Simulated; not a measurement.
**SiGeF (quartet): one geometry, many settings at a displaced geometry (v1)**

What do other methods and options give for SiGeF (quartet) at this geometry, and how long do they take?

Method: the settings change from run to run; program: unnamed code, Gaussian basis.

39 further runs of the same task are left out: 10 for a known fault of the program, 14 that didn't finish, 15 set aside as unsound or not needed.

## Step 1: What is computed

The geometry is a PBE0/def2-TZVP stationary point (not a proven minimum) with its atoms shifted at random (size 0.040 Å). No spin-orbit coupling is included. The filled d shell of Ge may be among the frozen orbitals whatever the setting's name suggests; the logs give the count.

3 atoms, charge 0, spin multiplicity 4.

Atoms are counted from 1 here; the program's logs count them from 0.

Bond lengths: F1–Ge2 1.751 Å, Ge2–Si3 2.441 Å. Angles: F1–Ge2–Si3 108.9°.

## Step 2: HF/cc-pVDZ

in.yaml reads:

```yaml
crystal:
  periodic: [false, false, false]
  atoms:
    - {symbol: F, position_ang: [-0.010551, -1.068515, 1.380066]}
    - {symbol: Ge, position_ang: [-0.011384, 0.380578, 0.396294]}
    - {symbol: Si, position_ang: [0.036580, -0.261527, -1.958513]}
basis:
  gaussian: {orbitals: cc-pVDZ}
magnetization: {spin_polarized: false, initial_magnetization: 3}
hamiltonian: {xc: hf}
scf: {lower_state_search: off}
output: {forces: true, orbitals: {seedname: orbitals}}
```

On the command line:

```bash
dft run in.yaml --threads 1 --pin off --events-out ev --progress --plain --max-ram 2393MiB
```

Standard output:

```text
Functional definition: HF
  name "HF"
  cite "Fock, Z. Phys. 61, 126 (1930) doi:10.1007/BF01340294"
  parent pbe
  exchange = exact_x
  correlation = 0
these checks for a lower state are left out or cut short: stability, starts, cluster_reference, orbital_swaps, neighbouring_geometries, increment
645 factors; integrals over basis functions are off by at most 7.3e-4 eV
mean field evaluation 1: about -67037.8270 eV, gradient 2.7e1 eV
mean field evaluation 2: about -67037.8366 eV, gradient 2.7e1 eV
mean field evaluation 4: about -67039.6207 eV, gradient 1.5e0 eV
mean field evaluation 8: about -67039.6617 eV, gradient 4.9e-2 eV
mean field -67039.66175099 eV, -2463.6621282339 hartree, gradient 1.5e-6 eV, S^2 3.750000; 0 other end points of the search recorded, 0 dependent functions left out
the calculation of the forces begins
reference -67039.66175099 eV, -2463.6621282339 hartree; 29, 26 occupied and 30, 33 virtual orbitals, 645 factors
Total energy: -67039.66175099 eV, -2463.6621282339 hartree
Atom 0 at    -0.010551    -1.068515     1.380066 Å, force     0.002732    -0.148152    -0.054590 eV/Å
Atom 1 at    -0.011384     0.380578     0.396294 Å, force    -0.007153     0.287298     0.214698 eV/Å
Atom 2 at     0.036580    -0.261527    -1.958513 Å, force     0.004422    -0.139145    -0.160108 eV/Å
Dipole moment:    -0.003698     0.415844    -0.079512 e Å
Checks for a lower state left out: stability, starts, cluster_reference, orbital_swaps, neighbouring_geometries, increment
```

It took 1.3 s on 1 thread of Arm Neoverse V2, shared host.

## Step 3: NEVPT4(SD)(7,8)/STO-3G

Changes to in.yaml since step 2:

```diff
@@ -7,6 +7,6 @@
 basis:
-  gaussian: {orbitals: cc-pVDZ}
+  gaussian: {orbitals: STO-3G}
 magnetization: {spin_polarized: false, initial_magnetization: 3}
-hamiltonian: {xc: hf}
+hamiltonian: {pseudopotentials: {relativity: scalar}}
+correlation: {method: fic_nevpt4_sd, electrons: valence, active_space: {window: {electrons: 7, orbitals: 8}}}
 scf: {lower_state_search: off}
-output: {forces: true, orbitals: {seedname: orbitals}}
```

Launched as before.

Standard output, shortened:

```text
Functional definition: HF
  name "HF"
  cite "Fock, Z. Phys. 61, 126 (1930) doi:10.1007/BF01340294"
  parent pbe
[...]
344 factors; integrals over basis functions are off by at most 2.7e-5 eV
[...]
mean field -66738.41735798 eV, -2452.5916009817 hartree, gradient 2.7e-6 eV, S^2 3.750000; 0 other end points of the search recorded, 0 dependent functions left out
reference -66738.41735798 eV, -2452.5916009817 hartree; 29, 26 occupied and 3, 6 virtual orbitals, 344 factors
state -66739.96364722 eV, -2452.6484260633 hartree
state -66739.96364722 eV, -2452.6484260633 hartree; corrected -66740.89088640 eV, -2452.6825014744 hartree
Total energy: -66740.89088640 eV, -2452.6825014744 hartree
Relativity: scalar
Checks for a lower state left out: stability, starts, cluster_reference, orbital_swaps, neighbouring_geometries, increment
```

Wall time 3.1 s (1 thread of Arm Neoverse V2, shared host).

From the report: 792 determinants; active occupations 1.97, 1.92, 1.02, 1.00, 0.96, 0.07, 0.04, 0.03.

## Step 4: CCSD on ROHF/cc-pVDZ

in.yaml reads:

```yaml
crystal:
  periodic: [false, false, false]
  atoms:
    - {symbol: F, position_ang: [-0.010551, -1.068515, 1.380066]}
    - {symbol: Ge, position_ang: [-0.011384, 0.380578, 0.396294]}
    - {symbol: Si, position_ang: [0.036580, -0.261527, -1.958513]}
basis:
  gaussian: {orbitals: cc-pVDZ}
magnetization: {spin_polarized: false, initial_magnetization: 3}
correlation: {method: ccsd, electrons: outside_noble_gas}
```

Same command.

Standard output, shortened:

```text
Functional definition: HF
  name "HF"
  cite "Fock, Z. Phys. 61, 126 (1930) doi:10.1007/BF01340294"
  parent pbe
[...]
645 factors; integrals over basis functions are off by at most 7.3e-4 eV
[...]
mean field -67039.66175099 eV, -2463.6621282339 hartree, gradient 1.5e-6 eV, S^2 3.750000; 7 other end points of the search recorded, 0 dependent functions left out
[...]
determinant -67039.66175099 eV, -2463.6621282339 hartree, with singles and doubles -67049.07460882 eV, -2464.0080443791 hartree
determinant -67038.23494549 eV, -2463.6096940989 hartree, with singles and doubles -67047.41498774 eV, -2463.9470544291 hartree
determinant -67037.26269291 eV, -2463.5739644757 hartree, with singles and doubles -67046.69604776 eV, -2463.9206338722 hartree
determinant -67036.69598279 eV, -2463.5531382629 hartree, with singles and doubles -67046.46023884 eV, -2463.9119680544 hartree
20 core orbitals not correlated: weight in the atoms' cores, before any rotation towards them, 0.956 or more for the frozen orbitals, at most 0.044 for the correlated occupied ones
reference -67039.66175099 eV, -2463.6621282339 hartree; 9, 6 occupied and 30, 33 virtual orbitals, 645 factors
second order -8.68141605 eV of doubles, -0.05275492 eV of singles
cycle   1  -9.41359453 eV  change   -7.4e-4 eV  update   2.9e-3
[...]
cycle   9  -9.41454929 eV  change    4.9e-6 eV  update   4.2e-6
Total energy: -67049.07630028 eV, -2464.0081065389 hartree
```

Run time: 11 s. Hardware: 1 thread of Arm Neoverse V2, shared host.

From the report: correlation -9.4145 eV; T1 0.025; largest double amplitude 0.10.

## Step 5: CCSD(T)/def2-mTZVP

Changes to in.yaml since step 4:

```diff
@@ -7,4 +7,6 @@
 basis:
-  gaussian: {orbitals: cc-pVDZ}
+  gaussian: {orbitals: def2-mTZVP, point_charges: [{charge: 1.00, position_ang: [2.714, -0.773, 0.359]}]}
 magnetization: {spin_polarized: false, initial_magnetization: 3}
-correlation: {method: ccsd, electrons: outside_noble_gas}
+hamiltonian: {xc: {name: r2SCAN}}
+correlation: {method: ccsd_t, electrons: outside_noble_gas}
+scf: {lower_state_search: light}
```

Same command.

Standard output, shortened:

```text
Functional definition: r2SCAN
  name "r2SCAN"
  cite "Furness, Kaplan, Ning, Perdew & Sun, J. Phys. Chem. Lett. 11, 8208 (2020) doi:10.1021/acs.jpclett.0c02405"
  cite "Furness, Kaplan, Ning, Perdew & Sun, J. Phys. Chem. Lett. 11, 9248 (2020) doi:10.1021/acs.jpclett.0c03077"
  parent r2scan
[...]
665 factors; integrals over basis functions are off by at most 7.5e-4 eV
[...]
mean field -67110.09420652 eV, -2466.2504732338 hartree, gradient 5.2e-6 eV, S^2 3.750000; 1 other end points of the search recorded, 0 dependent functions left out
[...]
20 core orbitals not correlated: weight in the atoms' cores, before any rotation towards them, 0.910 or more for the frozen orbitals, at most 0.089 for the correlated occupied ones
reference -67040.76404988 eV, -2463.7026369711 hartree; 9, 6 occupied and 48, 51 virtual orbitals, 665 factors
second order -9.62982072 eV of doubles, -0.55563509 eV of singles
cycle   1  -9.47603768 eV  change    6.9e-1 eV  update   1.4e-1
[...]
cycle  15  -10.05040389 eV  change   -7.3e-6 eV  update   1.0e-5
perturbative correction -0.43593401 eV, -0.0160202795 hartree
Total energy: -67051.25038778 eV, -2464.0880027811 hartree
```

Run time: 19 s. Hardware: 1 thread of Arm Neoverse V2, shared host.

From the report: correlation -10.4863 eV; T1 0.021; largest double amplitude 0.09. The orbitals are Kohn-Sham ones, so correlation energy and T1 don't compare with those on Hartree-Fock orbitals.

## Step 6: MP2 on UHF/6-31G*

in.yaml reads:

```yaml
crystal:
  periodic: [false, false, false]
  atoms:
    - {symbol: F, position_ang: [-0.010551, -1.068515, 1.380066]}
    - {symbol: Ge, position_ang: [-0.011384, 0.380578, 0.396294]}
    - {symbol: Si, position_ang: [0.036580, -0.261527, -1.958513]}
basis:
  gaussian: {orbitals: "6-31G*"}
magnetization: {spin_polarized: true, initial_magnetization: 3}
correlation: {method: mp2, electrons: outside_noble_gas}
output: {forces: true}
```

Same command.

Standard output, shortened:

```text
Functional definition: HF
  name "HF"
  cite "Fock, Z. Phys. 61, 126 (1930) doi:10.1007/BF01340294"
  parent pbe
[...]
600 factors; integrals over basis functions are off by at most 8.4e-4 eV
[...]
mean field -67032.25513278 eV, -2463.3899400352 hartree, gradient 2.8e-6 eV, S^2 3.769719; 4 other end points of the search recorded, 0 dependent functions left out
20 core orbitals not correlated: weight in the atoms' cores, before any rotation towards them, 0.948 or more for the frozen orbitals, at most 0.052 for the correlated occupied ones
reference -67032.25513278 eV, -2463.3899400352 hartree; 9, 6 occupied and 40, 43 virtual orbitals, 600 factors
second order -8.08020228 eV of doubles, -0.00000000 eV of singles
[...]
Total energy: -67040.33533506 eV, -2463.6868819921 hartree
Atom 0 at    -0.010551    -1.068515     1.380066 Å, force     0.000700    -0.161173     0.073818 eV/Å
Atom 1 at    -0.011384     0.380578     0.396294 Å, force     0.002859     0.131867    -0.261635 eV/Å
Atom 2 at     0.036580    -0.261527    -1.958513 Å, force    -0.003559     0.029306     0.187817 eV/Å
Dipole moment:    -0.003051     0.318401    -0.047969 e Å
```

It took 4 s on 1 thread of Arm Neoverse V2, shared host.

From the report: ⟨S²⟩ of the determinant 3.770 (pure quartet: 3.75).

## Step 7: NEVPT2(15,9)/STO-3G

in.yaml reads:

```yaml
crystal:
  periodic: [false, false, false]
  atoms:
    - {symbol: F, position_ang: [-0.010551, -1.068515, 1.380066]}
    - {symbol: Ge, position_ang: [-0.011384, 0.380578, 0.396294]}
    - {symbol: Si, position_ang: [0.036580, -0.261527, -1.958513]}
basis:
  gaussian: {orbitals: STO-3G}
magnetization: {spin_polarized: false, initial_magnetization: 3}
correlation: {method: sc_nevpt2, electrons: all, active_space: {window: {electrons: 15, orbitals: 9}}}
```

Launched as before.

Standard output:

```text
Functional definition: HF
  name "HF"
  cite "Fock, Z. Phys. 61, 126 (1930) doi:10.1007/BF01340294"
  parent pbe
  exchange = exact_x
  correlation = 0
344 factors; integrals over basis functions are off by at most 2.7e-5 eV
mean field evaluation 1: about -66264.6806 eV, gradient 1.5e1 eV
mean field evaluation 2: about -66264.7282 eV, gradient 1.5e1 eV
mean field evaluation 4: about -66266.4465 eV, gradient 2.2e0 eV
mean field evaluation 8: about -66266.5869 eV, gradient 3.7e-1 eV
mean field evaluation 16: about -66266.6076 eV, gradient 2.2e-6 eV
mean field evaluation 32: about -66266.2905 eV, gradient 1.3e0 eV
mean field -66266.60760932 eV, -2435.2529125225 hartree, gradient 2.2e-6 eV, S^2 3.750000; 6 other end points of the search recorded, 0 dependent functions left out
reference -66266.60760932 eV, -2435.2529125225 hartree; 29, 26 occupied and 3, 6 virtual orbitals, 344 factors
state -66266.63742703 eV, -2435.2540083034 hartree
state -66266.63742703 eV, -2435.2540083034 hartree; corrected -66267.99968206 eV, -2435.3040702521 hartree
Total energy: -66267.99968206 eV, -2435.3040702521 hartree
```

It took 1.6 s on 1 thread of Arm Neoverse V2, shared host.

From the report: 42 determinants; active occupations 2.00, 2.00, 2.00, 2.00, 2.00, 2.00, 1.00, 1.00, 1.00.

## Step 8: CCSD(T) on UHF/cc-pVDZ

in.yaml reads:

```yaml
crystal:
  periodic: [false, false, false]
  atoms:
    - {symbol: F, position_ang: [-0.010551, -1.068515, 1.380066]}
    - {symbol: Ge, position_ang: [-0.011384, 0.380578, 0.396294]}
    - {symbol: Si, position_ang: [0.036580, -0.261527, -1.958513]}
basis:
  gaussian: {orbitals: cc-pVDZ}
magnetization: {spin_polarized: true, initial_magnetization: 3}
hamiltonian: {pseudopotentials: {relativity: scalar}}
correlation: {method: ccsd_t, electrons: valence, diis_vectors: 2}
output: {forces: true}
```

The command is unchanged.

Standard output, shortened:

```text
Functional definition: HF
  name "HF"
  cite "Fock, Z. Phys. 61, 126 (1930) doi:10.1007/BF01340294"
  parent pbe
[...]
645 factors; integrals over basis functions are off by at most 7.5e-4 eV
[...]
mean field -67522.50517855 eV, -2481.4062969138 hartree, gradient 3.5e-6 eV, S^2 3.769303; 7 other end points of the search recorded, 0 dependent functions left out
determinant -67522.50517855 eV, -2481.4062969138 hartree, with singles and doubles -67532.26356460 eV, -2481.7649109868 hartree
determinant -67521.26636880 eV, -2481.3607714953 hartree, with singles and doubles -67530.62672656 eV, -2481.7047582981 hartree
determinant -67520.27901900 eV, -2481.3244870592 hartree, with singles and doubles -67529.87105036 eV, -2481.6769877101 hartree
determinant -67519.58988044 eV, -2481.2991616845 hartree, with singles and doubles -67529.66017914 eV, -2481.6692383356 hartree
15 core orbitals not correlated: weight in the atoms' cores, before any rotation towards them, 1.000 or more for the frozen orbitals, at most 0.000 for the correlated occupied ones
reference -67522.50517855 eV, -2481.4062969138 hartree; 14, 11 occupied and 30, 33 virtual orbitals, 645 factors
second order -9.04278970 eV of doubles, -0.00000000 eV of singles
cycle   1  -9.75882467 eV  change   -4.4e-4 eV  update   2.0e-3
[...]
cycle  18  -9.75919772 eV  change    9.6e-8 eV  update   3.6e-7
perturbative correction -0.31246841 eV, -0.0114830021 hartree
[...]
Total energy: -67532.57684468 eV, -2481.7764238172 hartree
Relativity: scalar
Atom 0 at    -0.010551    -1.068515     1.380066 Å, force     0.001276    -0.558017     0.322821 eV/Å
Atom 1 at    -0.011384     0.380578     0.396294 Å, force    -0.002160     0.598711    -0.299984 eV/Å
Atom 2 at     0.036580    -0.261527    -1.958513 Å, force     0.000884    -0.040694    -0.022837 eV/Å
Dipole moment:    -0.003066     0.345190    -0.066212 e Å
```

It took 29 s on 1 thread of Arm Neoverse V2, shared host.

From the report: ⟨S²⟩ of the determinant 3.769 (pure quartet: 3.75); correlation -10.0717 eV; T1 0.018; largest double amplitude 0.09.

## Step 9: CISD/cc-pVDZ

in.yaml reads:

```yaml
crystal:
  periodic: [false, false, false]
  atoms:
    - {symbol: F, position_ang: [-0.010551, -1.068515, 1.380066]}
    - {symbol: Ge, position_ang: [-0.011384, 0.380578, 0.396294]}
    - {symbol: Si, position_ang: [0.036580, -0.261527, -1.958513]}
basis:
  gaussian: {orbitals: cc-pVDZ}
magnetization: {spin_polarized: false, initial_magnetization: 3}
correlation: {active_space: {ras: {orbitals: [6, 3, 30], electrons: 15, max_holes: 2, max_particles: 2}, fixed_orbitals: true}}
scf: {lower_state_search: off}
```

Same command.

Standard output:

```text
Functional definition: HF
  name "HF"
  cite "Fock, Z. Phys. 61, 126 (1930) doi:10.1007/BF01340294"
  parent pbe
  exchange = exact_x
  correlation = 0
these checks for a lower state are left out or cut short: stability, starts, cluster_reference, orbital_swaps, neighbouring_geometries, increment
645 factors; integrals over basis functions are off by at most 7.3e-4 eV
mean field evaluation 1: about -67037.8270 eV, gradient 2.7e1 eV
mean field evaluation 2: about -67037.8366 eV, gradient 2.7e1 eV
mean field evaluation 4: about -67039.6207 eV, gradient 1.5e0 eV
mean field evaluation 8: about -67039.6617 eV, gradient 4.9e-2 eV
mean field -67039.66175099 eV, -2463.6621282339 hartree, gradient 1.5e-6 eV, S^2 3.750000; 0 other end points of the search recorded, 0 dependent functions left out
reference -67039.66175099 eV, -2463.6621282339 hartree; 29, 26 occupied and 30, 33 virtual orbitals, 645 factors
state -67048.06797754 eV, -2463.9710513618 hartree
Total energy: -67048.06797754 eV, -2463.9710513618 hartree
Checks for a lower state left out: stability, starts, cluster_reference, orbital_swaps, neighbouring_geometries, increment
```

Wall time 19 s (1 thread of Arm Neoverse V2, shared host).

From the report: 215,027 determinants.

## Step 10: CCSD on ROHF/cc-pVDZ

Changes to in.yaml since step 9:

```diff
@@ -9,3 +9,4 @@
 magnetization: {spin_polarized: false, initial_magnetization: 3}
-correlation: {active_space: {ras: {orbitals: [6, 3, 30], electrons: 15, max_holes: 2, max_particles: 2}, fixed_orbitals: true}}
-scf: {lower_state_search: off}
+correlation: {method: ccsd, electrons: outside_noble_gas}
+accuracy: high
+output: {forces: true}
```

Launched as before.

Standard output, shortened:

```text
Functional definition: HF
  name "HF"
  cite "Fock, Z. Phys. 61, 126 (1930) doi:10.1007/BF01340294"
  parent pbe
[...]
1167 factors; integrals over basis functions are off by at most 4.4e-9 eV
[...]
mean field -67039.66201738 eV, -2463.6621380238 hartree, gradient 3.7e-8 eV, S^2 3.750000; 7 other end points of the search recorded, 0 dependent functions left out
[...]
determinant -67039.66201738 eV, -2463.6621380238 hartree, with singles and doubles -67049.07488123 eV, -2464.0080543898 hartree
determinant -67038.23520901 eV, -2463.6097037834 hartree, with singles and doubles -67047.41527013 eV, -2463.9470648068 hartree
determinant -67037.26296685 eV, -2463.5739745429 hartree, with singles and doubles -67046.69633401 eV, -2463.9206443917 hartree
determinant -67036.69624392 eV, -2463.5531478592 hartree, with singles and doubles -67046.46051426 eV, -2463.9119781760 hartree
20 core orbitals not correlated: weight in the atoms' cores, before any rotation towards them, 0.956 or more for the frozen orbitals, at most 0.044 for the correlated occupied ones
reference -67039.66201738 eV, -2463.6621380238 hartree; 9, 6 occupied and 30, 33 virtual orbitals, 1167 factors
second order -8.68142341 eV of doubles, -0.05275437 eV of singles
cycle   1  -9.41360037 eV  change   -7.4e-4 eV  update   2.9e-3
[...]
cycle  22  -9.41455877 eV  change   -1.5e-9 eV  update   1.6e-9
[...]
Total energy: -67049.07657615 eV, -2464.0081166773 hartree
Atom 0 at    -0.010551    -1.068515     1.380066 Å, force     0.001390    -0.540416     0.303607 eV/Å
Atom 1 at    -0.011384     0.380578     0.396294 Å, force    -0.004245     0.611239    -0.186674 eV/Å
Atom 2 at     0.036580    -0.261527    -1.958513 Å, force     0.002855    -0.070823    -0.116933 eV/Å
Dipole moment:    -0.003495     0.362037    -0.053060 e Å
```

Wall time 28 s (1 thread of Arm Neoverse V2, shared host).

From the report: correlation -9.4146 eV; T1 0.025; largest double amplitude 0.10.

## Step 11: All runs side by side

Where basis and cores are those of an earlier UCCSDT(Q)/cc-pVDZ run (-67049.4421 eV), and the state is the same kind, the miss against it is given.

| level | correlated | functions | energy (eV) | from UCCSDT(Q) (meV) | time |
| --- | --- | --- | --- | --- | --- |
| HF/cc-pVDZ |  | 59 | -67039.6618 | 9780.4 | 1.3 s |
| NEVPT4(SD)(7,8)/STO-3G (relativity set) | valence | 32 | -66740.8909 |  | 3.1 s |
| CCSD on ROHF/cc-pVDZ | outside noble gas | 59 | -67049.0763 | 365.8 | 11 s |
| CCSD(T)/def2-mTZVP (beside a point charge, on r2SCAN orbitals) | outside noble gas | 77 | -67051.2504 |  | 19 s |
| MP2 on UHF/6-31G* | outside noble gas | 69 | -67040.3353 |  | 4 s |
| NEVPT2(15,9)/STO-3G | all | 32 | -66267.9997 |  | 1.6 s |
| CCSD(T) on UHF/cc-pVDZ (relativity set) | valence | 59 | -67532.5768 |  | 29 s |
| CISD/cc-pVDZ | outside noble gas | 59 | -67048.0680 | 1374.1 | 19 s |
| CCSD on ROHF/cc-pVDZ | outside noble gas | 59 | -67049.0766 | 365.5 | 28 s |

## Step 12: What came out

| quantity | value |
| --- | --- |
| runs | 9 |
| quickest | HF/cc-pVDZ, 1.3 s |
| slowest | CCSD(T) on UHF/cc-pVDZ (relativity set), 29 s |

In words: Total energies in different bases, with other cores or another treatment of relativity can't be set against each other. CCSD(T) on UHF/cc-pVDZ (relativity set) took 23 times as long as HF/cc-pVDZ; the jobs differ in more than the method. Among the correlated runs with a miss given, it spans +366 to +1374 meV. Hartree-Fock, CASSCF and CASCI lack dynamic correlation by design.
